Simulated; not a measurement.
# KBaLiZnF6 (F-43m): single point from an input typed as a dict

Wanted for KBaLiZnF6 (F-43m): a single point from an input typed as a dict.

Program: an electronic-structure code, driven from Python. Level of theory: DFT PBEsol, plane waves, PAW. These are calculated values, not measurements.

### Step 1. Starting point

It takes space group F-43m (No. 216, cubic). The conventional cell has a = 8.212 Å, b = 8.212 Å, c = 8.212 Å, α = 90.00°, β = 90.00°, γ = 90.00°. K (site symmetry -43m) has 12 F at 2.90 Å as nearest neighbours. Around Ba (site symmetry -43m) lie 12 F at 2.90 Å. Around Li (site symmetry -43m) lie 6 F at 2.06 Å. Zn (site symmetry -43m) is surrounded by 6 F at 2.05 Å. F (site symmetry 2mm) is surrounded by 1 Zn at 2.05 Å and 1 Li at 2.06 Å and 2 K at 2.90 Å and 2 Ba at 2.90 Å.

No structure file is read: the coordinates are typed or built in the script.

### Step 2. The script

Contents of kbaliznf6.py:

```python
# -*- coding: utf-8 -*-
'''KBaLiZnF6 from an input typed as a mapping.'''

import dft
import numpy as np

settings = {
    'crystal': {
        'lattice': [
            [0.0, 4.106086, 4.106086],
            [4.106086, 0.0, 4.106086],
            [4.106086, 4.106086, 0.0],
        ],
        'atoms': [
            {'symbol': 'K', 'position': [0.0, 0.0, 0.0]},
            {'symbol': 'Ba', 'position': [0.5, 0.5, 0.5]},
            {'symbol': 'Li', 'position': [0.75, 0.75, 0.75]},
            {'symbol': 'Zn', 'position': [0.25, 0.25, 0.25]},
            {'symbol': 'F', 'position': [0.499715, 0.000285, 0.000285]},
            {'symbol': 'F', 'position': [0.000285, 0.499715, 0.000285]},
            {'symbol': 'F', 'position': [0.000285, 0.000285, 0.499715]},
            {'symbol': 'F', 'position': [0.499715, 0.000285, 0.499715]},
            {'symbol': 'F', 'position': [0.499715, 0.499715, 0.000285]},
            {'symbol': 'F', 'position': [0.000285, 0.499715, 0.499715]},
        ],
    },
    'kpoints': {'mp_grid': {'kspacing': 0.4}},
    'hamiltonian': {'xc': 'pbesol'},
    'scf': {'occupations': {'method': 'fixed'}},
    'basis': {'ecutwfc': '510 eV'},
    'output': {'forces': True},
}

planned = dft.Session.from_dict(settings).plan(threads=1, pin='off')
result = planned.execute()
rep = result.report

for key in ('converged', 'n_iterations', 'n_electrons', 'n_kpoints', 'n_pw', 'n_symmetry_ops', 'free_energy_ev', 'fermi_energy_ev'):
    print(f'{key:18s} {rep[key]}')

# forces in eV per angstrom
forces = np.array(rep['forces_ev_ang'])
norms = np.linalg.norm(forces, axis=1)
print('largest force {:.4f} eV/A on atom {}'.format(norms.max(), norms.argmax()))
print(np.array2string(forces, precision=4, suppress_small=True))

used = rep['setup']
print('cutoffs (eV):', used['ecut_ev'], used['ecutrho_ev'], ' FFT grid:', used['fft_dense'])
print('cell volume {:.3f} A^3, {} symmetry operations'.format(used['cell_volume_ang3'], used['n_sym_ops']))
```

### Step 3. Running it

Launch:

```bash
> python kbaliznf6.py
```

Output:

```text
converged          True
n_iterations       7
n_electrons        76.0
n_kpoints          8
n_pw               3695
n_symmetry_ops     24
free_energy_ev     -15678.745509286804
fermi_energy_ev    3.835624394596222
largest force 0.1604 eV/A on atom 8
[[ 0.     -0.      0.    ]
 [-0.      0.      0.    ]
 [ 0.      0.     -0.    ]
 [-0.      0.     -0.    ]
 [ 0.1604  0.      0.    ]
 [-0.      0.1604  0.    ]
 [-0.      0.      0.1604]
 [-0.     -0.1604 -0.    ]
 [-0.     -0.     -0.1604]
 [-0.1604  0.      0.    ]]
cutoffs (eV): 510.0 2040.0  FFT grid: [45, 45, 45]
cell volume 138.457 A^3, 24 symmetry operations
```

It took 3.7 s on 1 thread of Intel Xeon Gold 6455B (Sapphire Rapids), shared host; peak memory 0.52 GiB.

### Step 4. What the engine kept of the run

From the engine's report, whether the script printed it or not:

```
                                                                  item         value
                                                     SCF cycles in all             7
                                                       k-points solved             8
                                                           plane waves          3695
                                                                 bands            48
                                                     valence electrons            76
                                                      free energy (eV)  -15678.74551
                                                      Fermi level (eV)         3.836
lowest empty less highest filled level on the mesh, by band count (eV)         5.434
```

### Step 5. Again, from the shell

Run from a file, the same calculation prints its log.

Contents of input.yaml:

```yaml
crystal:
  lattice:
    - [0.0, 4.106086, 4.106086]
    - [4.106086, 0.0, 4.106086]
    - [4.106086, 4.106086, 0.0]
  atoms:
    - { symbol: K, position: [0.0, 0.0, 0.0] }
    - { symbol: Ba, position: [0.5, 0.5, 0.5] }
    - { symbol: Li, position: [0.75, 0.75, 0.75] }
    - { symbol: Zn, position: [0.25, 0.25, 0.25] }
    - { symbol: F, position: [0.499715, 0.000285, 0.000285] }
    - { symbol: F, position: [0.000285, 0.499715, 0.000285] }
    - { symbol: F, position: [0.000285, 0.000285, 0.499715] }
    - { symbol: F, position: [0.499715, 0.000285, 0.499715] }
    - { symbol: F, position: [0.499715, 0.499715, 0.000285] }
    - { symbol: F, position: [0.000285, 0.499715, 0.499715] }
kpoints:
  mp_grid: { kspacing: 0.4 }
hamiltonian:
  xc: pbesol
scf:
  occupations: { method: fixed }
basis:
  ecutwfc: "510 eV"
output:
  forces: true
```

Launch:

```bash
> dft run input.yaml --threads 1 --pin off --max-ram 3072MiB --backend cpu --events-out ev --progress --plain --runs-dir out
```

Output, shortened:

```text
Warning: RAYON_NUM_THREADS=1 ignored (pool sized by the plan → 1); use --threads N
[...]
Pseudopotentials: kind: paw
Pseudopotential: K, paw, valence charge 9, recommended cutoff 420 eV (normal), K.paw
Pseudopotential: Ba, paw, valence charge 10, recommended cutoff 420 eV (normal), Ba.paw
Pseudopotential: Li, paw, valence charge 3, recommended cutoff 420 eV (normal), Li.paw
Pseudopotential: Zn, paw, valence charge 12, recommended cutoff 420 eV (normal), Zn.paw
Pseudopotential: F, paw, valence charge 7, recommended cutoff 420 eV (normal), F.paw
Functional definition: PBEsol
[...]
Crystal: 10 atoms, lattice volume = 138.457 Å³
Basis set: ecut = 510 eV, 3695 PW (Γ), exchange–correlation on 90×90×90 points (8 copies of the dense FFT grid, shifted against one another)
Bands: 48, of which v1, the nominal top of the filled ones, is band 38 counted from 1 (37 counted from 0)
Symmetry: 24 space group operations
Space group: F-43m (ITA 216), of the structure as read, at distance tolerance 5.2e-5 Å
k-points: 8 of 64 (time reversal used)
[...]
SCF iter   1: F=—  HF=-15678.798098 eV  |F-HF|=—  |Δ(HF+E_count)|=         —  Δρ=1.35e-2  dr2=1.68e-1  ethr=1.77e-3  ⟨swp⟩=5.2  Hψ=1472  notcnv=0  defer=54
[...]
SCF iter   7: F=-15678.745509 eV  HF=-15678.745509 eV  |F-HF|=1.64e-8  |Δ(HF+E_count)|=   1.30e-6  Δρ=4.67e-6  dr2=4.23e-8  ethr=1.82e-10  ⟨swp⟩=4.1  Hψ=1319  notcnv=0
[...]
SCF converged after 7 iterations
Free energy (F): -15678.745509 eV
[...]
E sigma→0 (E₀):  -15678.745509 eV
Fermi energy:    3.835624 eV
[...]
--- Forces (eV/Å), atoms counted from 1 ---
  atom   1  K      0.00000000    -0.00000000     0.00000000
  atom   2  Ba    -0.00000000     0.00000000     0.00000000
  atom   3  Li     0.00000000    -0.00000000    -0.00000000
  atom   4  Zn    -0.00000000    -0.00000000     0.00000000
  atom   5  F      0.16044079     0.00000000     0.00000000
  atom   6  F     -0.00000000     0.16044079    -0.00000000
  atom   7  F     -0.00000000     0.00000000     0.16044079
  atom   8  F     -0.00000000    -0.16044079    -0.00000000
[...]
```

Wall time 3.1 s (1 thread of Intel Xeon Gold 6455B (Sapphire Rapids), shared host); peak memory 0.45 GiB.

Script and command line differ by 0.000 meV in the energy.

### Step 6. What came out

```
       quantity                                value
    free energy  -15678.7455 eV (-1567.8746 eV/atom)
gap on the mesh                              5.43 eV
  largest force                           0.160 eV/Å
```

What this shows: On the mesh the gap is 5.43 eV; the true edges may lie between its points. No spin-orbit coupling was included, so the levels of the heavy atoms aren't split. Forces reach 0.16 eV/Å, so the atoms aren't at rest. Notes:
- The Fermi level of a run with fixed occupations marks the highest occupied state on its mesh, not mid-gap.
- An absolute Fermi energy rests on an arbitrary zero of the periodic potential and has no direct meaning.
- This cell is a computed structure, which may not be the phase found in nature.
